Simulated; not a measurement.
# Ta: magnetic states

The task, for Ta: make a base run at the listed cell, then find which magnetic order is lowest.

Method: DFT PBEsol, scalar-relativistic, plane waves, PAW.

2 further runs of the same task are left out: 2 that didn't finish.

### 1 The structure to begin with

The structure is tetragonal, space group P4/mbm (No. 127). Conventional cell: a = 22.709 Å, b = 22.709 Å, c = 2.377 Å, α = 90.00°, β = 90.00°, γ = 90.00°. Ta (site symmetry m2m) is surrounded by 2 Ta at 2.38 Å.

Structure file:

```
Ta
1.0
    22.70911    0.00000    0.00000
     0.00000   22.70911    0.00000
     0.00000    0.00000    2.37728
Ta
4
Cartesian
  7.2358 18.5903 0.0000
  15.4733 4.1188 0.0000
  4.1188 7.2358 0.0000
  18.5903 15.4733 0.0000
```

Source of the structure: the Materials Project (structure only). It is taken as it stands there.

### 2 Probe: one point at the start

Input file input.yaml:

```yaml
crystal:
  lattice:
    - [22.7091107611, 0.0, 0.0]
    - [0.0, 22.7091107611, 0.0]
    - [0.0, 0.0, 2.3772801]
  atoms:
    - { symbol: Ta, position: [0.31862853, 0.81862853, 0.0], spin: 1.0 }
    - { symbol: Ta, position: [0.68137147, 0.18137147, 0.0], spin: 1.0 }
    - { symbol: Ta, position: [0.18137147, 0.31862853, 0.0], spin: 1.0 }
    - { symbol: Ta, position: [0.81862853, 0.68137147, 0.0], spin: 1.0 }
basis:
  ecutwfc: 420
kpoints:
  mp_grid: { grid: [1, 1, 8] }
hamiltonian:
  xc: pbesol
scf:
  occupations: { method: gaussian, width: 0.1 }
output:
  forces: true
  stress: true
  eigenvalues: true
  populations: true
magnetization:
  spin_polarized: true
```

The run is started by

```sh
$ dft run input.yaml --threads 1 --pin off --max-ram 2560MiB --backend cpu --events-out ev --progress --plain --runs-dir out
```

Standard output, cut to the lines that bear on the results:

```text
[...]
SCF converged after 10 iterations
Magnetization: 4.0000 μB (28.0000 up, 24.0000 down)
Absolute magnetization: 4.0029 μB (∫|ρ↑−ρ↓|, with the PAW one-centre terms)
Spin contamination: 0.0019 ħ² per cell (⟨S²⟩ above its minimum at these occupations)
Per-site moments (μB) at R_I (Å): [(0.42658194555158796, 0.98062804125), (0.42658194555158796, 0.98062804125), (0.42658194555158807, 0.98062804125), (0.426581945551588, 0.98062804125)]
Free energy (F): -39203.916201 eV
[...]
E sigma→0 (E₀):  -39203.882046 eV
Entropy (-TS):   -0.068309 eV (-17.077 meV/atom)
Fermi energy:    -2.727748 eV
[...]
--- Forces (eV/Å), atoms counted from 1 ---
  atom   1  Ta     0.00001005     0.00001005     0.00000000
  atom   2  Ta    -0.00001005    -0.00001005     0.00000000
  atom   3  Ta    -0.00001005     0.00001005     0.00000000
  atom   4  Ta     0.00001005    -0.00001005     0.00000000
[...]
--- Stress (GPa, compression-positive) ---
       -0.000027       0.000000       0.000000
        0.000000      -0.000027       0.000000
        0.000000       0.000000      -0.175524
  P = ⅓ Tr σ = -0.0585 GPa (-0.585 kbar)
--- Band table (eV; the first three rows and the last of 10) ---
[...]
--- Löwdin populations: 4 sites ---
  site symbol       q [e]    m [muB]
     0     Ta     12.9692     0.9866
     1     Ta     12.9692     0.9866
     2     Ta     12.9692     0.9866
     3     Ta     12.9692     0.9866
  spilling = 0.002367 (of n_electrons = 52.000000)
```

It took 28 s on 1 thread of Intel Xeon Platinum 8488C (Sapphire Rapids), shared host; peak memory 1.4 GiB.

Per atom:

```tsv
atom	moment in the atom's sphere (μB)	Löwdin electrons
Ta1	0.43	12.97
Ta2	0.43	12.97
Ta3	0.43	12.97
Ta4	0.43	12.97
```

Read-out: pressure -0.1 GPa, largest force 0.00 eV/Å, gap on this mesh none (metal). The gap decides the next run's mesh: 2×2×18 points.

### 3 The base run

Input file input.yaml:

```yaml
crystal:
  lattice:
    - [22.7091107611, 0.0, 0.0]
    - [0.0, 22.7091107611, 0.0]
    - [0.0, 0.0, 2.3772801]
  atoms:
    - { symbol: Ta, position: [0.31862853, 0.81862853, 0.0], spin: 0.47 }
    - { symbol: Ta, position: [0.68137147, 0.18137147, 0.0], spin: 0.47 }
    - { symbol: Ta, position: [0.18137147, 0.31862853, 0.0], spin: 0.47 }
    - { symbol: Ta, position: [0.81862853, 0.68137147, 0.0], spin: 0.47 }
basis:
  ecutwfc: 420
kpoints:
  mp_grid: { grid: [2, 2, 18] }
hamiltonian:
  xc: pbesol
scf:
  occupations: { method: gaussian, width: 0.1 }
output:
  forces: true
  stress: true
  eigenvalues: true
  populations: true
magnetization:
  spin_polarized: true
```

The run is started by

```sh
$ dft run input.yaml --threads 1 --pin off --max-ram 2560MiB --backend cpu --events-out ev --progress --plain --runs-dir out
```

Standard output, cut to the lines that bear on the results:

```text
Warning: RAYON_NUM_THREADS=1 ignored (pool sized by the plan → 1); use --threads N
[...]
Pseudopotentials: kind: paw
Pseudopotential: Ta, paw, valence charge 13, recommended cutoff 420 eV (normal), Ta.paw
Functional definition: PBEsol
[...]
Crystal: 4 atoms, lattice volume = 1225.972 Å³
Basis set: ecut = 420 eV, 23627 PW (Γ), exchange–correlation on 320×320×32 points (8 copies of the dense FFT grid, shifted against one another)
Bands: 33, of which v1, the nominal top of the filled ones, is band 26 counted from 1 (25 counted from 0)
Symmetry: 16 space group operations
Space group: P4/mbm (ITA 127), of the structure as read, at distance tolerance 1.1e-4 Å
Magnetic group: BNS 127.387 (UNI 1047), of the structure as read, at distance tolerance 1.1e-4 Å
k-points: 30 of 72
[...]
Starting moments: Σ|m| = 1.88 μB on 4 of 4 sites
[...]
SCF iter   1: F=—  HF=-39202.160334 eV  |F-HF|=—  |Δ(HF+E_count)|=         —  Δρ=1.07e-2 (↑8.91e-3 ↓1.07e-2)  dr2=7.88e0  dr2_m=1.45e-2  M=1.974 μB ∫|m|=1.974 μB  β_m=0.30  ethr=3.10e-3  ⟨swp⟩=6.7  Hψ=8377  notcnv=0
[...]
WARN: the starting moments were not kept: the SCF closed with an absolute magnetisation of 3.3e-5 μB, where they sum to 1.88 μB in size (4 sites). That is at most 0.1 of that sum. Measured as dr2_m measures the in/out step, that magnetisation stands 5.1e-11 eV from none, at or under the [...]
Spin contamination: 0.0000 ħ² per cell (⟨S²⟩ above its minimum at these occupations)
Per-site moments (μB) at R_I (Å): [(-3.2687427247637913e-6, 0.98062804125), (-3.2687427246784883e-6, 0.98062804125), (-3.268742724608579e-6, 0.98062804125), (-3.2687427246877324e-6, 0.98062804125)]
Free energy (F): -39203.843739 eV
[...]
E sigma→0 (E₀):  -39203.823145 eV
Entropy (-TS):   -0.041187 eV (-10.297 meV/atom)
Fermi energy:    -2.716815 eV
[...]
--- Forces (eV/Å), atoms counted from 1 ---
  atom   1  Ta     0.00000007     0.00000007     0.00000000
  atom   2  Ta    -0.00000007    -0.00000007     0.00000000
  atom   3  Ta    -0.00000007     0.00000007     0.00000000
  atom   4  Ta     0.00000007    -0.00000007     0.00000000
[...]
--- Stress (GPa, compression-positive) ---
       -0.000043       0.000000       0.000000
        0.000000      -0.000043       0.000000
        0.000000       0.000000      -0.403436
  P = ⅓ Tr σ = -0.1345 GPa (-1.345 kbar)
--- Band table (eV; the first three rows and the last of 60) ---
[...]
--- Löwdin populations: 4 sites ---
  site symbol       q [e]    m [muB]
     0     Ta     12.9813    -0.0000
     1     Ta     12.9813    -0.0000
     2     Ta     12.9813    -0.0000
     3     Ta     12.9813    -0.0000
  spilling = 0.001442 (of n_electrons = 52.000000)
```

Run time: 3.4 min. Hardware: 1 thread of Intel Xeon Platinum 8488C (Sapphire Rapids), shared host; peak memory 2 GiB.

By site:

```tsv
atom	Löwdin electrons
Ta1	12.98
Ta2	12.98
Ta3	12.98
Ta4	12.98
```

Result: -9800.9558 eV/atom at zero smearing, pressure -0.13 GPa and no gap on the mesh. The moments have vanished. The log warns that the starting moments were lost.

### 4 Start: no spin polarisation

Input file input.yaml:

```yaml
crystal:
  lattice:
    - [22.7091107611, 0.0, 0.0]
    - [0.0, 22.7091107611, 0.0]
    - [0.0, 0.0, 2.3772801]
  atoms:
    - { symbol: Ta, position: [0.31862853, 0.81862853, 0.0] }
    - { symbol: Ta, position: [0.68137147, 0.18137147, 0.0] }
    - { symbol: Ta, position: [0.18137147, 0.31862853, 0.0] }
    - { symbol: Ta, position: [0.81862853, 0.68137147, 0.0] }
basis:
  ecutwfc: 420
kpoints:
  mp_grid: { grid: [2, 2, 18] }
hamiltonian:
  xc: pbesol
scf:
  occupations: { method: gaussian, width: 0.1 }
  lower_state_search: "off"
output:
  forces: true
  stress: true
  eigenvalues: true
  write_density: true
  write_potential: true
  elf: true
  volumetric_format: npy
```

The run is started by

```sh
$ dft run input.yaml --threads 1 --pin off --max-ram 2560MiB --backend cpu --events-out ev --progress --plain --runs-dir out
```

Standard output, cut to the lines that bear on the results:

```text
Warning: RAYON_NUM_THREADS=1 ignored (pool sized by the plan → 1); use --threads N
[...]
[... 3 set-up lines as earlier in the session ...]
[...]
Crystal: 4 atoms, lattice volume = 1225.972 Å³
Basis set: ecut = 420 eV, 23627 PW (Γ), exchange–correlation on 320×320×32 points (8 copies of the dense FFT grid, shifted against one another)
Bands: 32, of which v1, the nominal top of the filled ones, is band 26 counted from 1 (25 counted from 0)
[... 2 set-up lines as earlier in the session ...]
k-points: 30 of 72
[...]
SCF iter   1: F=—  HF=-39203.862365 eV  |F-HF|=—  |Δ(HF+E_count)|=         —  Δρ=3.91e-3  dr2=1.29e-1  ethr=1.77e-3  ⟨swp⟩=7.3  Hψ=8994  notcnv=0
[...]
SCF iter   8: F=-39203.843739 eV  HF=-39203.843739 eV  |F-HF|=4.35e-9  |Δ(HF+E_count)|=   3.82e-7  Δρ=7.19e-7  dr2=8.61e-9  ethr=1.92e-10  ⟨swp⟩=16.5  Hψ=8722  notcnv=0
[...]
WARN: The output density's exchange-correlation potential varies sharply where the density is thin. Do not read a vacuum level from v_tot or v_xc, or from such a field of the output density. On a cell that repeats whose density bears no net charge and no dipole along the vacuum's axis use [...]
SCF converged after 8 iterations
Free energy (F): -39203.843739 eV
[...]
E sigma→0 (E₀):  -39203.823145 eV
Entropy (-TS):   -0.041187 eV (-10.297 meV/atom)
Fermi energy:    -2.716905 eV
[...]
--- Forces (eV/Å), atoms counted from 1 ---
  atom   1  Ta    -0.00001147    -0.00001147     0.00000000
  atom   2  Ta     0.00001147     0.00001147     0.00000000
  atom   3  Ta     0.00001147    -0.00001147     0.00000000
  atom   4  Ta    -0.00001147     0.00001147     0.00000000
[...]
--- Stress (GPa, compression-positive) ---
       -0.000043       0.000000       0.000000
        0.000000      -0.000043       0.000000
        0.000000       0.000000      -0.403458
  P = ⅓ Tr σ = -0.1345 GPa (-1.345 kbar)
--- Band table (eV; the first three rows and the last of 30) ---
[...]
```

It took 1.9 min on 1 thread of Intel Xeon Platinum 8488C (Sapphire Rapids), shared host; peak memory 1.6 GiB.

Density in a lattice plane of the grid's cell (edges 22.71 and 22.71 Å, at 0.000 of the third edge), which holds Ta.

Ten even steps from '0' (0.00 e/Å³) to '9' (3.78 e/Å³):
```
000000000000000000000000
000000000000000000000000
000000024000000000000000
000000059000000000000000
000000000000000000000000
000000000000000000059000
000000000000000000024000
000000000000000000000000
000000000000000000000000
000000000000000000000000
000000000000000000000000
000000000000000000000000
000042000000000000000000
000095000000000000000000
000000000000000000000000
000000000000000095000000
000000000000000042000000
000000000000000000000000
000000000000000000000000
000000000000000000000000
```
Columns run along the first of these edges and rows up along the second, over one cell in 24 and 20 even steps from the bottom left corner. Atoms in the plane (fractional): Ta at (0.32, 0.82), Ta at (0.68, 0.18), Ta at (0.18, 0.32), Ta at (0.82, 0.68).

ELF in the same plane.

Values, 12 rows by 12 columns:
```
0.00 0.00 0.00 0.08 0.15 0.03 0.00 0.00 0.00 0.00 0.00 0.00
0.00 0.00 0.01 0.16 0.66 0.15 0.00 0.00 0.00 0.01 0.01 0.00
0.00 0.00 0.01 0.16 0.16 0.08 0.00 0.00 0.01 0.16 0.16 0.08
0.00 0.00 0.00 0.01 0.01 0.00 0.00 0.00 0.01 0.16 0.66 0.15
0.00 0.00 0.00 0.00 0.00 0.00 0.00 0.00 0.00 0.08 0.15 0.03
0.00 0.00 0.00 0.00 0.00 0.00 0.00 0.00 0.00 0.00 0.00 0.00
0.00 0.03 0.15 0.08 0.00 0.00 0.00 0.00 0.00 0.00 0.00 0.00
0.00 0.15 0.66 0.16 0.01 0.00 0.00 0.00 0.01 0.01 0.00 0.00
0.00 0.08 0.16 0.16 0.01 0.00 0.00 0.08 0.16 0.16 0.01 0.00
0.00 0.00 0.01 0.01 0.00 0.00 0.00 0.15 0.66 0.16 0.01 0.00
0.00 0.00 0.00 0.00 0.00 0.00 0.00 0.03 0.15 0.08 0.00 0.00
0.00 0.00 0.00 0.00 0.00 0.00 0.00 0.00 0.00 0.00 0.00 0.00
```
Columns run along the first of these edges and rows up along the second, over one cell in 12 and 12 even steps from the bottom left corner. Atoms in the plane (fractional): Ta at (0.32, 0.82), Ta at (0.68, 0.18), Ta at (0.18, 0.32), Ta at (0.82, 0.68).

Both are smooth fields of the valence electrons: close to the nuclei they are not physical.


This run gives -9800.9558 eV/atom at zero smearing, pressure -0.13 GPa and no gap on the mesh.

(Part 1 of 2 ends here.)
